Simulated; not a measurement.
**SiGePH (triplet): from a generated start to a stationary point**

Aim: relax a generated start of SiGePH (triplet) and see which bonds hold.

Program: an electronic-structure code, Gaussian basis. Level of theory: UKS PBE0/def2-TZVP. These are calculated values, not measurements.

**1. The starting structure**

4 atoms, charge 0, spin multiplicity 3.

Atoms are counted from 1 here; the program's logs count them from 0.

Bond lengths: Ge1–Si2 2.275 Å, Ge1–P3 2.269 Å, Si2–P3 2.441 Å, Si2–H4 1.473 Å. Angles: Si2–Ge1–P3 65.0°, Ge1–Si2–P3 57.4°, Ge1–Si2–H4 168.6°, P3–Si2–H4 111.2°, Ge1–P3–Si2 57.6°.

As a file:

```xyz
4
charge 0, multiplicity 3
Ge   -0.7032   -0.5257   -0.0040
Si    0.0715    1.6131    0.0100
P     1.5570   -0.3234   -0.0004
H     0.8380    2.8710    0.0185
```

The start was built by rule and, where that kept it together, relaxed with GFN2-xTB. Sticks and bond lists go by distance. No spin-orbit coupling is included. 

**2. The run**

Contents of in.yaml:

```yaml
crystal:
  periodic: [false, false, false]
  atoms:
    - {symbol: Ge, position_ang: [-0.703175, -0.525658, -0.003951]}
    - {symbol: Si, position_ang: [0.071464, 1.613128, 0.009977]}
    - {symbol: P, position_ang: [1.557026, -0.323354, -0.000382]}
    - {symbol: H, position_ang: [0.837968, 2.870990, 0.018489]}
basis:
  gaussian: {orbitals: def2-TZVP}
magnetization: {spin_polarized: true, initial_magnetization: 2}
hamiltonian: {xc: pbe0}
relax: {f_tol: 0.004, max_steps: 80}
```

The run is started by

```sh
dft run in.yaml --threads 1 --pin off --events-out ev --progress --plain --max-ram 2176MiB
```

The log of the run (excerpt; [...] marks lines left out):

```text
Functional definition: PBE0
  name "PBE0"
  cite "Adamo & Barone, J. Chem. Phys. 110, 6158 (1999) doi:10.1063/1.478522"
  cite "Perdew, Burke & Ernzerhof, Phys. Rev. Lett. 77, 3865 (1996) doi:10.1103/PhysRevLett.77.3865"
  parent pbe
[...]
995 factors; their error is unknown
[...]
mean field -73684.70373911 eV, -2707.8629171263 hartree, gradient 3.4e-5 eV, S^2 2.070476; 5 other end points of the search recorded, 0 dependent functions left out
[...]
reference -73684.70376333 eV, -2707.8629180164 hartree; 32, 30 occupied and 96, 98 virtual orbitals, 995 factors
relax step   1: F+E_penalty+E_count = -73684.70373911 eV  Δ(F+E_penalty+E_count) = +0.000e0 eV  max|allowed force component| = 7.137e-1 eV/Å  Δτ_max = 0.0000 Å  (87 SCF iters, accepted)
[...]
relax step   6: F+E_penalty+E_count = -73684.77056135 eV  Δ(F+E_penalty+E_count) = -3.032e-3 eV  max|allowed force component| = 1.065e-1 eV/Å  Δτ_max = 0.0335 Å  (50 SCF iters, accepted)
[...]
relax step  11: F+E_penalty+E_count = -73684.77595538 eV  Δ(F+E_penalty+E_count) = -2.551e-5 eV  max|allowed force component| = 1.336e-2 eV/Å  Δτ_max = 0.0027 Å  (43 SCF iters, accepted)
[...]
relax step  16: F+E_penalty+E_count = -73685.45140579 eV  Δ(F+E_penalty+E_count) = -2.945e-1 eV  max|allowed force component| = 7.493e-1 eV/Å  Δτ_max = 0.1949 Å  (48 SCF iters, accepted)
[...]
relax step  21: F+E_penalty+E_count = -73685.62504783 eV  Δ(F+E_penalty+E_count) = -1.720e-2 eV  max|allowed force component| = 3.338e-1 eV/Å  Δτ_max = 0.0644 Å  (43 SCF iters, accepted)
[...]
relax step  22: F+E_penalty+E_count = -73685.63040983 eV  Δ(F+E_penalty+E_count) = -5.362e-3 eV  max|allowed force component| = 2.333e-2 eV/Å  Δτ_max = 0.0149 Å  (39 SCF iters, accepted)
[...]
relax step  23: F+E_penalty+E_count = -73685.63046538 eV  Δ(F+E_penalty+E_count) = -5.555e-5 eV  max|allowed force component| = 5.568e-4 eV/Å  Δτ_max = 0.0022 Å  (37 SCF iters, accepted)
995 factors; their error is unknown
[...]
mean field -73685.63046538 eV, -2707.8969736886 hartree, gradient 1.8e-5 eV, S^2 2.011989; 3 other end points of the search recorded, 0 dependent functions left out
[...]
reference -73685.63048937 eV, -2707.8969745702 hartree; 32, 30 occupied and 96, 98 virtual orbitals, 995 factors
Total energy: -73685.63048937 eV, -2707.8969745702 hartree
Atom 0 at    -0.765479    -0.400688     0.223323 Å, force     0.000015    -0.000302     0.000072 eV/Å
Atom 1 at     0.611227     1.593682    -0.595731 Å, force     0.000011     0.000276    -0.000557 eV/Å
Atom 2 at     1.437764    -0.307436     0.034245 Å, force    -0.000009    -0.000463     0.000160 eV/Å
Atom 3 at     0.479771     2.749548     0.362295 Å, force    -0.000017     0.000489     0.000325 eV/Å
Dipole moment:    -0.163052     0.073087     0.022415 e Å
```

Wall time 4.4 min (1 thread of Arm Neoverse V1, shared host); peak memory 0.37 GiB.

The steps of the relaxation: (the energy doesn't fall at every step)

```
step  energy from step 1 (eV)  largest force component (eV/Å)
   1                   0.0000                          0.7137
   2                  -0.0245                          0.2955
   3                  -0.0507                          0.4311
   4                  -0.0596                          0.1788
   5                  -0.0638                          0.0734
   6                  -0.0668                          0.1065
   7                  -0.0126                          0.9365
   8                  -0.0691                          0.0697
   9                  -0.0715                          0.1075
  10                  -0.0722                          0.0147
  11                  -0.0722                          0.0134
  12                  -0.0722                          0.0083
  13                  -0.0726                          0.0752
  14                  -0.1295                          0.8782
  15                  -0.4531                          0.9466
  16                  -0.7477                          0.7493
  17                  -0.8542                          0.9966
  18                  -0.8904                          0.6010
  19                  -0.8380                          0.6481
  20                  -0.9041                          0.4569
  21                  -0.9213                          0.3338
  22                  -0.9267                          0.0233
  23                  -0.9267                          0.0006
```

Distances of close pairs at the start and the end, largest changes first:

```csv
bond,before (Å),after (Å),change (Å)
Ge1–Si2,2.275,2.558,+0.283
Si2–P3,2.441,2.167,-0.274
Ge1–P3,2.269,2.213,-0.056
Si2–H4,1.473,1.507,+0.034
```

Mulliken charges at the end point, from the report:

```csv
atom,value (e)
Ge1,0.14
Si2,0.03
P3,-0.19
H4,0.02
```

At the end: Bond lengths: Ge1–Si2 2.558 Å, Ge1–P3 2.213 Å, Si2–P3 2.167 Å, Si2–H4 1.507 Å. Angles: Si2–Ge1–P3 53.4°, Ge1–Si2–P3 55.1°, Ge1–Si2–H4 110.3°, P3–Si2–H4 121.4°, Ge1–P3–Si2 71.5°.

**3. What came out**

| quantity | value |
| --- | --- |
| steps | 23 |
| energy gained | 0.927 eV |
| shift from the start (rms) | 0.499 Å |
| total energy | -73685.6305 eV |
| dipole moment | 0.86 D |
| ⟨S²⟩ | 2.012 |

The bonds of the start are those of the end. Ge1–Si2 went from 2.275 to 2.558 Å. No vibrations were run, so this is a stationary point, not a proven minimum, and this spin need not be the ground state's.
